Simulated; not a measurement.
# ZnS: a trigonal deformation path

Aim: for ZnS, look for other minima along a trigonal path.

Method: DFT PBE, scalar-relativistic, plane waves, PAW.

1 further run of the same task is left out (set aside as unsound or not needed). Runs told in other sessions of the task aren't counted.

## (1) Starting point

Symmetry: F-43m, No. 216, cubic system. Conventional cell: a = 5.443 Å, b = 5.443 Å, c = 5.443 Å, α = 90.00°, β = 90.00°, γ = 90.00°. Around Zn (site symmetry -43m) lie 4 S at 2.36 Å. S (site symmetry -43m) has 4 Zn at 2.36 Å in its first shell of neighbours.

As a file:

```
Zn S
1.0
     0.00000    2.72156    2.72156
     2.72156    0.00000    2.72156
     2.72156    2.72156    0.00000
Zn S
1 1
Direct
  0.00000 0.00000 0.00000
  0.75000 0.75000 0.75000
```

This cell was relaxed beforehand with the same method: volume 20.16 Å³/atom, gap on the mesh 2.02 eV.

## (2) The reference: the undisturbed cell on the scan's mesh

Contents of input.yaml:

```yaml
crystal:
  lattice:
    - [0.0, 2.721563984, 2.721563984]
    - [2.721563984, 0.0, 2.721563984]
    - [2.721563984, 2.721563984, 0.0]
  atoms:
    - { symbol: Zn, position: [0.0, 0.0, 0.0] }
    - { symbol: S, position: [0.75, 0.75, 0.75] }
basis:
  ecutwfc: 420
kpoints:
  mp_grid: { grid: [10, 10, 10] }
hamiltonian:
  xc: pbe
scf:
  occupations: { method: gaussian, width: 0.05 }
output:
  forces: true
  stress: true
  eigenvalues: true
```

Run with:

```sh
> dft run input.yaml --threads 1 --pin off --max-ram 2560MiB --backend cpu --events-out ev --progress --plain --runs-dir out
```

Output, shortened:

```text
Warning: RAYON_NUM_THREADS=1 ignored (pool sized by the plan → 1); use --threads N
[...]
Pseudopotentials: kind: paw
Pseudopotential: Zn, paw, valence charge 12, recommended cutoff 420 eV (normal), Zn.paw
Pseudopotential: S, paw, valence charge 6, recommended cutoff 420 eV (normal), S.paw
Functional definition: PBE
[...]
Crystal: 2 atoms, lattice volume = 40.317 Å³
Basis set: ecut = 420 eV, 749 PW (Γ), exchange–correlation on 54×54×54 points (8 copies of the dense FFT grid, shifted against one another)
Bands: 13, of which v1, the nominal top of the filled ones, is band 9 counted from 1 (8 counted from 0)
Symmetry: 24 space group operations
Space group: F-43m (ITA 216), of the structure as read, at distance tolerance 3.4e-5 Å
k-points: 47 of 1000 (time reversal used)
[...]
SCF iter   1: F=—  HF=-4222.734102 eV  |F-HF|=—  |Δ(HF+E_count)|=         —  Δρ=6.08e-4  dr2=2.05e-4  ethr=1.77e-3  ⟨swp⟩=5.1  Hψ=3528  notcnv=0
[...]
SCF iter   6: F=-4222.734423 eV  HF=-4222.734423 eV  |F-HF|=8.46e-9  |Δ(HF+E_count)|=   4.12e-7  Δρ=3.52e-6  dr2=2.40e-9  ethr=5.56e-10  ⟨swp⟩=5.2  Hψ=2992  notcnv=0
[...]
SCF converged after 6 iterations
Free energy (F): -4222.734423 eV
[...]
E sigma→0 (E₀):  -4222.734423 eV
Fermi energy:    6.517308 eV
[...]
--- Forces (eV/Å), atoms counted from 1 ---
  atom   1  Zn    -0.00000000    -0.00000000     0.00000000
  atom   2  S      0.00000000    -0.00000000    -0.00000000
[...]
--- Stress (GPa, compression-positive) ---
        0.017887      -0.000000      -0.000000
        0.000000       0.017887       0.000000
       -0.000000       0.000000       0.017887
  P = ⅓ Tr σ = 0.0179 GPa (0.179 kbar)
--- Band table (eV; the first three rows and the last of 47) ---
  k-point 0: bands = ["-7.4855", "-0.7437", "-0.7437", "-0.7437", "-0.2690", "-0.2690", "5.5086", "5.5086", "5.5086", "7.5247", "11.8932", "11.8932", "11.8932"]
[...]
```

Run time: 3.2 s. Hardware: 1 thread of Intel Xeon Platinum 8488C (Sapphire Rapids), shared host; peak memory 0.35 GiB.

Reference values: F = -4222.7344 eV; pressure 0.02 GPa; largest force 0.000 eV/Å; gap on the mesh 2.02 eV.

## (3) Setting up a trigonal deformation path

At fixed volume and fractional coordinates, lengths along (0.577, 0.577, 0.577) are scaled against those across it; ρ is that ratio over its starting value.

## (4) Point ρ = 0.500

input.yaml: that of step 2 with these lines changed.

```diff
@@ -2,5 +2,5 @@
   lattice:
-    - [0.0, 2.721563984, 2.721563984]
-    - [2.721563984, 0.0, 2.721563984]
-    - [2.721563984, 2.721563984, 0.0]
+    - [-1.1429852507, 2.2859705014, 2.2859705014]
+    - [2.2859705014, -1.1429852507, 2.2859705014]
+    - [2.2859705014, 2.2859705014, -1.1429852507]
   atoms:
```

Run with:

```sh
> dft run input.yaml --threads 1 --pin off --max-ram 2560MiB --backend cpu --events-out ev --progress --plain --runs-dir out
```

Output, shortened:

```text
Warning: RAYON_NUM_THREADS=1 ignored (pool sized by the plan → 1); use --threads N
[...]
Pseudopotentials: kind: paw
Pseudopotential: Zn, paw, valence charge 12, recommended cutoff 420 eV (normal), Zn.paw
Pseudopotential: S, paw, valence charge 6, recommended cutoff 420 eV (normal), S.paw
Functional definition: PBE
[...]
Crystal: 2 atoms, lattice volume = 40.317 Å³
Basis set: ecut = 420 eV, 751 PW (Γ), exchange–correlation on 48×48×48 points (8 copies of the dense FFT grid, shifted against one another)
Bands: 13, of which v1, the nominal top of the filled ones, is band 9 counted from 1 (8 counted from 0)
Symmetry: 6 space group operations
Space group: R3m (ITA 160), of the structure as read, at distance tolerance 3.4e-5 Å
k-points: 116 of 1000 (time reversal used)
[...]
SCF iter   1: F=—  HF=-4212.175642 eV  |F-HF|=—  |Δ(HF+E_count)|=         —  Δρ=8.26e-3  dr2=1.73e-2  ethr=1.77e-3  ⟨swp⟩=6.1  Hψ=10781  notcnv=0
[...]
SCF iter   7: F=-4212.173510 eV  HF=-4212.173510 eV  |F-HF|=1.36e-8  |Δ(HF+E_count)|=   1.77e-8  Δρ=8.20e-6  dr2=2.51e-8  ethr=5.56e-10  ⟨swp⟩=6.1  Hψ=7622  notcnv=0
[...]
SCF converged after 7 iterations
Free energy (F): -4212.173510 eV
[...]
E sigma→0 (E₀):  -4212.173510 eV
Fermi energy:    6.449466 eV
[...]
--- Forces (eV/Å), atoms counted from 1 ---
  atom   1  Zn    23.66631098    23.66631098    23.66631098
  atom   2  S    -23.66627750   -23.66627750   -23.66627750
[...]
--- Stress (GPa, compression-positive) ---
       84.943450      83.620651      83.620651
       83.620651      84.943450      83.620651
       83.620651      83.620651      84.943450
  P = ⅓ Tr σ = 84.9435 GPa (849.435 kbar)
--- Band table (eV; the first three rows and the last of 116) ---
  k-point 0: bands = ["-8.9623", "-3.8731", "-3.8731", "-3.6960", "-2.0857", "-2.0857", "4.8706", "5.8996", "5.8996", "6.6790", "10.4740", "10.4740", "19.3360"]
[...]
```

It took 5.1 s on 1 thread of Intel Xeon Platinum 8488C (Sapphire Rapids), shared host; peak memory 0.39 GiB.

## (5) At ρ = 2.000

input.yaml: that of step 4 with these lines changed.

```diff
@@ -2,5 +2,5 @@
   lattice:
-    - [-1.1429852507, 2.2859705014, 2.2859705014]
-    - [2.2859705014, -1.1429852507, 2.2859705014]
-    - [2.2859705014, 2.2859705014, -1.1429852507]
+    - [1.4400711771, 3.6001779427, 3.6001779427]
+    - [3.6001779427, 1.4400711771, 3.6001779427]
+    - [3.6001779427, 3.6001779427, 1.4400711771]
   atoms:
```

Run with:

```sh
> dft run input.yaml --threads 1 --pin off --max-ram 2560MiB --backend cpu --events-out ev --progress --plain --runs-dir out
```

Output, shortened:

```text
[...]
SCF converged after 7 iterations
Free energy (F): -4219.987698 eV
[...]
E sigma→0 (E₀):  -4219.986148 eV
Entropy (-TS):   -0.003100 eV (-1.550 meV/atom)
Fermi energy:    6.811721 eV
[...]
--- Forces (eV/Å), atoms counted from 1 ---
  atom   1  Zn    -1.03514546    -1.03514546    -1.03514546
  atom   2  S      1.03506334     1.03506334     1.03506334
[...]
--- Stress (GPa, compression-positive) ---
       21.871653      -8.529807      -8.529807
       -8.529807      21.871653      -8.529807
       -8.529807      -8.529807      21.871653
  P = ⅓ Tr σ = 21.8717 GPa (218.717 kbar)
--- Band table (eV; the first three rows and the last of 116) ---
  k-point 0: bands = ["-8.6909", "-1.5457", "-1.2651", "-1.2651", "-0.8141", "-0.8141", "1.6087", "4.7900", "7.6195", "7.6195", "14.1870", "15.8577", "15.8577"]
[...]
```

Run time: 4.3 s. Hardware: 1 thread of Intel Xeon Platinum 8488C (Sapphire Rapids), shared host; peak memory 0.4 GiB.

## (6) At ρ = 0.710

input.yaml: that of step 5 with these lines changed.

```diff
@@ -2,5 +2,5 @@
   lattice:
-    - [1.4400711771, 3.6001779427, 3.6001779427]
-    - [3.6001779427, 1.4400711771, 3.6001779427]
-    - [3.6001779427, 3.6001779427, 1.4400711771]
+    - [-0.5898014533, 2.4608957188, 2.4608957188]
+    - [2.4608957188, -0.5898014533, 2.4608957188]
+    - [2.4608957188, 2.4608957188, -0.5898014533]
   atoms:
```

Run with:

```sh
> dft run input.yaml --threads 1 --pin off --max-ram 2560MiB --backend cpu --events-out ev --progress --plain --runs-dir out
```

Output, shortened:

```text
[...]
SCF converged after 6 iterations
Free energy (F): -4220.967829 eV
[...]
E sigma→0 (E₀):  -4220.967829 eV
Fermi energy:    6.259549 eV
[...]
--- Forces (eV/Å), atoms counted from 1 ---
  atom   1  Zn     4.24157716     4.24157716     4.24157716
  atom   2  S     -4.24159536    -4.24159536    -4.24159536
[...]
--- Stress (GPa, compression-positive) ---
       17.412862      24.149392      24.149392
       24.149392      17.412862      24.149392
       24.149392      24.149392      17.412862
  P = ⅓ Tr σ = 17.4129 GPa (174.129 kbar)
--- Band table (eV; the first three rows and the last of 116) ---
  k-point 0: bands = ["-7.8388", "-1.4985", "-1.2577", "-1.2577", "-0.6317", "-0.6317", "5.4357", "5.4982", "5.4982", "6.9843", "10.6936", "10.6936", "16.5960"]
[...]
```

It took 5.7 s on 1 thread of Intel Xeon Platinum 8488C (Sapphire Rapids), shared host; peak memory 0.4 GiB.

## (7) Point ρ = 1.410

input.yaml: that of step 6 with these lines changed.

```diff
@@ -2,5 +2,5 @@
   lattice:
-    - [-0.5898014533, 2.4608957188, 2.4608957188]
-    - [2.4608957188, -0.5898014533, 2.4608957188]
-    - [2.4608957188, 2.4608957188, -0.5898014533]
+    - [0.6633938522, 3.0904445308, 3.0904445308]
+    - [3.0904445308, 0.6633938522, 3.0904445308]
+    - [3.0904445308, 3.0904445308, 0.6633938522]
   atoms:
```

Run with:

```sh
> dft run input.yaml --threads 1 --pin off --max-ram 2560MiB --backend cpu --events-out ev --progress --plain --runs-dir out
```

Output, shortened:

```text
Warning: RAYON_NUM_THREADS=1 ignored (pool sized by the plan → 1); use --threads N
[...]
Pseudopotentials: kind: paw
Pseudopotential: Zn, paw, valence charge 12, recommended cutoff 420 eV (normal), Zn.paw
Pseudopotential: S, paw, valence charge 6, recommended cutoff 420 eV (normal), S.paw
Functional definition: PBE
[...]
Crystal: 2 atoms, lattice volume = 40.317 Å³
Basis set: ecut = 420 eV, 781 PW (Γ), exchange–correlation on 60×60×60 points (8 copies of the dense FFT grid, shifted against one another)
Bands: 13, of which v1, the nominal top of the filled ones, is band 9 counted from 1 (8 counted from 0)
Symmetry: 6 space group operations
Space group: R3m (ITA 160), of the structure as read, at distance tolerance 3.4e-5 Å
k-points: 116 of 1000 (time reversal used)
[...]
SCF iter   1: F=—  HF=-4221.778204 eV  |F-HF|=—  |Δ(HF+E_count)|=         —  Δρ=2.11e-3  dr2=1.80e-3  ethr=1.77e-3  ⟨swp⟩=5.7  Hψ=9075  notcnv=0
[...]
SCF iter   6: F=-4221.778158 eV  HF=-4221.778158 eV  |F-HF|=2.91e-9  |Δ(HF+E_count)|=   2.82e-6  Δρ=1.33e-5  dr2=8.54e-8  ethr=5.56e-10  ⟨swp⟩=3.5  Hψ=7321  notcnv=0
[...]
SCF converged after 6 iterations
Free energy (F): -4221.778158 eV
[...]
E sigma→0 (E₀):  -4221.778104 eV
Entropy (-TS):   -0.000108 eV (-0.054 meV/atom)
Fermi energy:    6.369850 eV
[...]
--- Forces (eV/Å), atoms counted from 1 ---
  atom   1  Zn    -0.20564440    -0.20564440    -0.20564440
  atom   2  S      0.20556326     0.20556326     0.20556326
[...]
--- Stress (GPa, compression-positive) ---
       10.172165      -9.694333      -9.694333
       -9.694333      10.172165      -9.694333
       -9.694333      -9.694333      10.172165
  P = ⅓ Tr σ = 10.1722 GPa (101.722 kbar)
--- Band table (eV; the first three rows and the last of 116) ---
  k-point 0: bands = ["-7.7179", "-0.9378", "-0.9378", "-0.8772", "-0.4196", "-0.4196", "3.8501", "6.3140", "6.3465", "6.3465", "11.8172", "13.7442", "13.7442"]
[...]
```

It took 6 s on 1 thread of Intel Xeon Platinum 8488C (Sapphire Rapids), shared host; peak memory 0.41 GiB.

## (8) At ρ = 0.600

input.yaml: that of step 7 with these lines changed.

```diff
@@ -2,5 +2,5 @@
   lattice:
-    - [0.6633938522, 3.0904445308, 3.0904445308]
-    - [3.0904445308, 0.6633938522, 3.0904445308]
-    - [3.0904445308, 3.0904445308, 0.6633938522]
+    - [-0.8604722411, 2.366298663, 2.366298663]
+    - [2.366298663, -0.8604722411, 2.366298663]
+    - [2.366298663, 2.366298663, -0.8604722411]
   atoms:
```

Run with:

```sh
> dft run input.yaml --threads 1 --pin off --max-ram 2560MiB --backend cpu --events-out ev --progress --plain --runs-dir out
```

Output, shortened:

```text
[...]
SCF converged after 7 iterations
Free energy (F): -4218.038509 eV
[...]
E sigma→0 (E₀):  -4218.038509 eV
Fermi energy:    6.332053 eV
[...]
--- Forces (eV/Å), atoms counted from 1 ---
  atom   1  Zn    10.66170757    10.66170757    10.66170757
  atom   2  S    -10.66169006   -10.66169006   -10.66169006
[...]
--- Stress (GPa, compression-positive) ---
       42.508730      46.600515      46.600515
       46.600515      42.508730      46.600515
       46.600515      46.600515      42.508730
  P = ⅓ Tr σ = 42.5087 GPa (425.087 kbar)
--- Band table (eV; the first three rows and the last of 116) ---
  k-point 0: bands = ["-8.2876", "-2.3939", "-2.2018", "-2.2018", "-1.1714", "-1.1714", "5.1395", "5.6915", "5.6915", "6.7528", "10.4405", "10.4405", "18.0487"]
[...]
```

Run time: 5.5 s. Hardware: 1 thread of Intel Xeon Platinum 8488C (Sapphire Rapids), shared host; peak memory 0.39 GiB.

## (9) At ρ = 0.850

input.yaml: that of step 8 with these lines changed.

```diff
@@ -2,5 +2,5 @@
   lattice:
-    - [-0.8604722411, 2.366298663, 2.366298663]
-    - [2.366298663, -0.8604722411, 2.366298663]
-    - [2.366298663, 2.366298663, -0.8604722411]
+    - [-0.2873065809, 2.5857592279, 2.5857592279]
+    - [2.5857592279, -0.2873065809, 2.5857592279]
+    - [2.5857592279, 2.5857592279, -0.2873065809]
   atoms:
```

Run with:

```sh
> dft run input.yaml --threads 1 --pin off --max-ram 2560MiB --backend cpu --events-out ev --progress --plain --runs-dir out
```

Output, shortened:

```text
Warning: RAYON_NUM_THREADS=1 ignored (pool sized by the plan → 1); use --threads N
[...]
Pseudopotentials: kind: paw
Pseudopotential: Zn, paw, valence charge 12, recommended cutoff 420 eV (normal), Zn.paw
Pseudopotential: S, paw, valence charge 6, recommended cutoff 420 eV (normal), S.paw
Functional definition: PBE
[...]
Crystal: 2 atoms, lattice volume = 40.317 Å³
Basis set: ecut = 420 eV, 777 PW (Γ), exchange–correlation on 50×50×50 points (8 copies of the dense FFT grid, shifted against one another)
Bands: 13, of which v1, the nominal top of the filled ones, is band 9 counted from 1 (8 counted from 0)
Symmetry: 6 space group operations
Space group: R3m (ITA 160), of the structure as read, at distance tolerance 3.4e-5 Å
k-points: 116 of 1000 (time reversal used)
[...]
SCF iter   1: F=—  HF=-4222.403441 eV  |F-HF|=—  |Δ(HF+E_count)|=         —  Δρ=7.43e-4  dr2=1.91e-4  ethr=1.77e-3  ⟨swp⟩=5.6  Hψ=9068  notcnv=0
[...]
SCF iter   6: F=-4222.403444 eV  HF=-4222.403444 eV  |F-HF|=9.12e-9  |Δ(HF+E_count)|=   9.43e-7  Δρ=5.42e-6  dr2=6.95e-9  ethr=5.25e-10  ⟨swp⟩=2.0  Hψ=5568  notcnv=0
[...]
SCF converged after 6 iterations
Free energy (F): -4222.403444 eV
[...]
E sigma→0 (E₀):  -4222.403444 eV
Fermi energy:    6.487370 eV
[...]
--- Forces (eV/Å), atoms counted from 1 ---
  atom   1  Zn     1.05855369     1.05855369     1.05855369
  atom   2  S     -1.05854784    -1.05854784    -1.05854784
[...]
--- Stress (GPa, compression-positive) ---
        3.508855       8.749607       8.749607
        8.749607       3.508855       8.749607
        8.749607       8.749607       3.508855
  P = ⅓ Tr σ = 3.5089 GPa (35.089 kbar)
--- Band table (eV; the first three rows and the last of 116) ---
  k-point 0: bands = ["-7.5618", "-0.9401", "-0.8040", "-0.8040", "-0.3414", "-0.3414", "5.4149", "5.4149", "5.6455", "7.3292", "11.2262", "11.2262", "13.9289"]
[...]
```

It took 4.6 s on 1 thread of Intel Xeon Platinum 8488C (Sapphire Rapids), shared host; peak memory 0.4 GiB.

## (10) At ρ = 1.200

input.yaml: that of step 9 with these lines changed.

```diff
@@ -2,5 +2,5 @@
   lattice:
-    - [-0.2873065809, 2.5857592279, 2.5857592279]
-    - [2.5857592279, -0.2873065809, 2.5857592279]
-    - [2.5857592279, 2.5857592279, -0.2873065809]
+    - [0.3414786352, 2.902568399, 2.902568399]
+    - [2.902568399, 0.3414786352, 2.902568399]
+    - [2.902568399, 2.902568399, 0.3414786352]
   atoms:
```

Run with:

```sh
> dft run input.yaml --threads 1 --pin off --max-ram 2560MiB --backend cpu --events-out ev --progress --plain --runs-dir out
```

Output, shortened:

```text
Warning: RAYON_NUM_THREADS=1 ignored (pool sized by the plan → 1); use --threads N
[...]
Pseudopotentials: kind: paw
Pseudopotential: Zn, paw, valence charge 12, recommended cutoff 420 eV (normal), Zn.paw
Pseudopotential: S, paw, valence charge 6, recommended cutoff 420 eV (normal), S.paw
Functional definition: PBE
[...]
Crystal: 2 atoms, lattice volume = 40.317 Å³
Basis set: ecut = 420 eV, 749 PW (Γ), exchange–correlation on 60×60×60 points (8 copies of the dense FFT grid, shifted against one another)
Bands: 13, of which v1, the nominal top of the filled ones, is band 9 counted from 1 (8 counted from 0)
Symmetry: 6 space group operations
Space group: R3m (ITA 160), of the structure as read, at distance tolerance 3.4e-5 Å
k-points: 116 of 1000 (time reversal used)
[...]
SCF iter   1: F=—  HF=-4222.430134 eV  |F-HF|=—  |Δ(HF+E_count)|=         —  Δρ=8.27e-4  dr2=2.63e-4  ethr=1.77e-3  ⟨swp⟩=5.4  Hψ=8931  notcnv=0
[...]
SCF iter   6: F=-4222.430280 eV  HF=-4222.430280 eV  |F-HF|=2.80e-8  |Δ(HF+E_count)|=   9.67e-7  Δρ=5.66e-6  dr2=8.32e-9  ethr=5.56e-10  ⟨swp⟩=5.0  Hψ=7163  notcnv=0
[...]
SCF converged after 6 iterations
Free energy (F): -4222.430280 eV
[...]
E sigma→0 (E₀):  -4222.430280 eV
Fermi energy:    6.472533 eV
[...]
--- Forces (eV/Å), atoms counted from 1 ---
  atom   1  Zn    -0.23778976    -0.23778976    -0.23778976
  atom   2  S      0.23779588     0.23779588     0.23779588
[...]
--- Stress (GPa, compression-positive) ---
        3.367221      -6.141053      -6.141053
       -6.141053       3.367221      -6.141053
       -6.141053      -6.141053       3.367221
  P = ⅓ Tr σ = 3.3672 GPa (33.672 kbar)
--- Band table (eV; the first three rows and the last of 116) ---
  k-point 0: bands = ["-7.5625", "-0.8421", "-0.8421", "-0.7559", "-0.3277", "-0.3277", "4.8026", "5.8366", "5.8366", "7.1071", "11.1890", "12.8029", "12.8029"]
[...]
```

Run time: 6.5 s. Hardware: 1 thread of Intel Xeon Platinum 8488C (Sapphire Rapids), shared host; peak memory 0.41 GiB.

(Part 1 of 2 ends here.)
